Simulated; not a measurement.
# AsH (triplet): from Hartree-Fock to the top rungs at distance As1–H2 = 1.223 Å, cc-pVTZ, part 2 of 2

Gaussian basis; cc-pVTZ, core rule «outside noble gas», up to 14 orbitals frozen. The steps go on from the part before.

**13. CASSCF and NEVPT2, 6 electrons in 5 orbitals**

The input, in.yaml:

```yaml
crystal:
  periodic: [false, false, false]
  atoms:
    - {symbol: As, position_ang: [0.000000, 0.000000, 0.000000]}
    - {symbol: H, position_ang: [0.000000, 0.000000, 1.223000]}
basis:
  gaussian: {orbitals: cc-pVTZ}
magnetization: {spin_polarized: false, initial_magnetization: 2}
correlation: {method: sc_nevpt2, electrons: outside_noble_gas, active_space: {window: {electrons: 6, orbitals: 5}, shells: [{species: As, l: s, shell: 4}, {species: As, l: p, shell: 4}, {species: H, l: s, shell: 1}]}}
```

Run with:

```console
$ dft run in.yaml --threads 1 --pin off --events-out ev --progress --plain --max-ram 4096MiB --backend cpu
```

Log:

```text
Functional definition: HF
  name "HF"
  cite "Fock, Z. Phys. 61, 126 (1930) doi:10.1007/BF01340294"
  parent pbe
  exchange = exact_x
  correlation = 0
605 factors; integrals over basis functions are off by at most 1.7e-7 eV
mean field evaluation 1: about -60810.3930 eV, gradient 6.7e0 eV
mean field evaluation 2: about -60810.3950 eV, gradient 6.7e0 eV
mean field evaluation 4: about -60810.6878 eV, gradient 8.7e-1 eV
mean field evaluation 8: about -60810.6891 eV, gradient 4.0e-4 eV
mean field -60810.68907558 eV, -2234.7516045622 hartree, gradient 2.4e-6 eV, S^2 2.000000; 0 other end points of the search recorded, 0 dependent functions left out
reference -60810.68907558 eV, -2234.7516045622 hartree; 18, 16 occupied and 39, 41 virtual orbitals, 605 factors
state -60811.13266668 eV, -2234.7679062345 hartree
state -60811.13266668 eV, -2234.7679062345 hartree; corrected -60813.40355505 eV, -2234.8513598427 hartree
Total energy: -60813.40355505 eV, -2234.8513598427 hartree
Checks for a lower state left out: starts, orbital_swaps
```

Run time: 1.1 s. Hardware: 1 thread of AMD EPYC 7R13, shared host.

From the report: 24 determinants; active occupations 1.99, 1.99, 1.00, 1.00, 0.02.

**14. Full CI**

The input, in.yaml:

```yaml
crystal:
  periodic: [false, false, false]
  atoms:
    - {symbol: As, position_ang: [0.000000, 0.000000, 0.000000]}
    - {symbol: H, position_ang: [0.000000, 0.000000, 1.223000]}
basis:
  gaussian: {orbitals: cc-pVTZ}
magnetization: {spin_polarized: false, initial_magnetization: 2}
correlation: {method: fci, electrons: outside_noble_gas}
```

Run with:

```console
$ dft run in.yaml --threads 2 --pin off --events-out ev --progress --plain --max-ram 24576MiB --backend cuda --devices 0, --max-vram 18GiB
```

Log:

```text
Functional definition: HF
  name "HF"
  cite "Fock, Z. Phys. 61, 126 (1930) doi:10.1007/BF01340294"
  parent pbe
  exchange = exact_x
  correlation = 0
605 factors; integrals over basis functions are off by at most 1.7e-7 eV
mean field evaluation 1: about -60810.3930 eV, gradient 6.7e0 eV
mean field evaluation 2: about -60810.3950 eV, gradient 6.7e0 eV
mean field evaluation 4: about -60810.6872 eV, gradient 8.7e-1 eV
mean field evaluation 8: about -60810.6891 eV, gradient 4.0e-4 eV
mean field -60810.68907558 eV, -2234.7516045622 hartree, gradient 2.4e-6 eV, S^2 2.000000; 0 other end points of the search recorded, 0 dependent functions left out
mean field evaluation 16: about -60810.8591 eV, gradient 1.9e-1 eV
14 core orbitals not correlated: weight in the atoms' cores, before any rotation towards them, 0.999 or more for the frozen orbitals, at most 0.000 for the correlated occupied ones
reference -60810.68907558 eV, -2234.7516045622 hartree; 4, 2 occupied and 39, 41 virtual orbitals, 605 factors
state -60814.07082539 eV, -2234.8758815755 hartree
Total energy: -60814.07082539 eV, -2234.8758815755 hartree
```

Wall time 38 s (1 × H100 (card shared with other runs) with 2 threads of AMD EPYC 7R13, shared host); peak host memory 0.82 GiB.

From the report: 38,045,928 determinants, symmetry A2.

**15. Natural occupations**

Natural occupations of the FCI state about the gap (report; correlated orbitals 1 to 10): 1.962, 1.939, 0.989, 0.989, 0.028, 0.013, 0.013, 0.012, 0.012, 0.008. The count of effectively unpaired electrons, Σ n²(2 − n)², is 2.03; a single determinant of this spin has 2.

**16. All levels against the top one**

The yardstick is full CI for this spin, exact in this basis with these frozen cores. Rows without a time are mean-field rows or come out of runs for another level: lower rungs of the coupled-cluster runs, CASSCF and MRCISD of the multireference runs, or the Hartree-Fock search. The times of RCCSD(T), UCCSD(T) include forces.

Differences are taken before rounding.

```csv
method,energy from the lowest ROHF (kJ/mol),from FCI (kJ/mol),time
ROHF,0.0,+326.3,
UHF,-16.5,+309.8,
RMP2,-267.7,+58.6,
UMP2,-265.4,+60.9,
CISD,-309.0,+17.3,0.97 s
RCCSD,-315.4,+10.9,
UCCSD,-316.8,+9.5,
RCCSD(T),-324.5,+1.8,1.8 s
UCCSD(T),-325.4,+0.9,1.7 s
BCCD(T),-324.5,+1.8,1.1 s
RCCSDT,-326.1,+0.2,
UCCSDT,-327.1,-0.8,
RCCSDT(Q),-326.3,0.0,11 s
UCCSDT(Q),-327.2,-1.0,11 s
RCCSDTQ,-326.3,0.0,22 s (GPU)
CASSCF pair,-33.2,+293.1,
MRCISD pair,-309.5,+16.8,
MRCISD+Q pair,-325.6,+0.7,1.7 s
CASSCF valence,-42.8,+283.5,
NEVPT2 valence,-261.9,+64.4,1.1 s
MRCISD valence,-311.6,+14.7,
MRCISD+Q valence,-326.2,+0.1,1.5 s
FCI,-326.3,0,38 s (GPU)
```

Some runs used a GPU and others CPU threads alone; cost is compared among the CPU runs only.

Among the levels timed on like hardware, those that no quicker one beats, quickest first: CISD (0.97 s, +17.3 kJ/mol); BCCD(T) (1.1 s, +1.8 kJ/mol); MRCISD+Q valence (1.5 s, +0.1 kJ/mol); RCCSDT(Q) (11 s, 0.0 kJ/mol).


**17. Outcome**

The summary covers parts 1 to 2.

```
                         quantity                                                                                                        value
          FCI from the ROHF energy                                                                                                   -3.3818 eV
                    RMP2 from FCI                                                                                                 +58.6 kJ/mol
                    UMP2 from FCI                                                                                                 +60.9 kJ/mol
                   RCCSD from FCI                                                                                                 +10.9 kJ/mol
                RCCSD(T) from FCI                                                                                                  +1.8 kJ/mol
                UCCSD(T) from FCI                                                                                                  +0.9 kJ/mol
               RCCSDT(Q) from FCI                                                                                                   0.0 kJ/mol
               UCCSDT(Q) from FCI                                                                                                  -1.0 kJ/mol
           MRCISD+Q pair from FCI                                                                                                  +0.7 kJ/mol
          NEVPT2 valence from FCI                                                                                                 +64.4 kJ/mol
        MRCISD+Q valence from FCI                                                                                                  +0.1 kJ/mol
levels within 1 kcal/mol (43 meV)  RCCSD(T), UCCSD(T), BCCD(T), RCCSDT, UCCSDT, RCCSDT(Q), UCCSDT(Q), RCCSDTQ, MRCISD+Q pair, MRCISD+Q valence
                    T1 diagnostic                                                                                                        0.018
   effectively unpaired electrons                                                                                                         2.03
```

What this shows: RCCSD(T) lands +1.8 kJ/mol from the yardstick (0.6 % of the correlation energy). UCCSDT, UCCSDT(Q) fall below full CI: unrestricted runs freeze a spin-polarised core, another one than full CI's, and coupled cluster isn't variational. One determinant dominates. Of the multireference levels listed MRCISD+Q valence comes nearest in total energy (+0.1 kJ/mol), which doesn't show that its space is the better one. These misses are within one basis, not against nature; the frozen cores of restricted and unrestricted runs differ, which can shift their rows.

Levels on UHF freeze UHF's core orbitals, full CI those of ROHF, so the U rows can settle a little off it for that reason alone.

With open shells the CI space here admits some higher excitations, so it is larger than plain CISD.

RCCSDT(Q) reaches 0.0 kJ/mol from the reference in 11 s; the quickest level in the cost chart, CISD, takes 0.97 s and misses by 17.3 kJ/mol.
